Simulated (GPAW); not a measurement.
KZrO3: equation of state with r2SCAN

The system is KZrO3.

```
CELL_PARAMETERS angstrom
4.23829 0.00000 0.00000
0.00000 4.23829 0.00000
0.00000 0.00000 4.23829
ATOMIC_POSITIONS crystal
Zr 0.50000 0.50000 0.50000
K 0.00000 0.00000 0.00000
O 0.00000 0.50000 0.50000
O 0.50000 0.00000 0.50000
O 0.50000 0.50000 0.00000
```

The cell comes from a database or a generator and needn't be the stable form of this composition.

```yaml
Program: GPAW 26.7.0
Task: equation of state
Functional: r2SCAN
Potentials_or_basis: GPAW PAW data sets (gpaw-data 1.2.1)
Cutoff: 800 eV
Basis: pw
k_mesh: 6 × 6 × 6
Occupations: fermi-dirac, width 0.05 eV
Spin: no spin polarisation
Maxiter: 150
Eos_scales: "[0.94, 0.96, 0.98, 1.0, 1.02, 1.04, 1.06]"
```

| Property | Result |
| --- | --- |
| Equilibrium volume | 14.58 Å³/atom (rough: see the caveat) |
| Bulk modulus | 140 GPa (rough) |

Energy against volume, from the lowest point:
| volume (Å³/atom) | energy (meV/atom) |
| --- | --- |
| 14.313 | 2.16 |
| 14.617 | 0.00 |
| 14.922 | 3.34 |
| 15.227 | 11.57 |
| 15.531 | 24.21 |
| 15.836 | 41.10 |
| 16.140 | 61.26 |

Run time: 14 min on 1 thread of Arm Neoverse V2, with other jobs on the host, peak memory 1.3 GiB.

Caveat: the PAW data sets were made with another functional, which shifts forces and pressure a little.
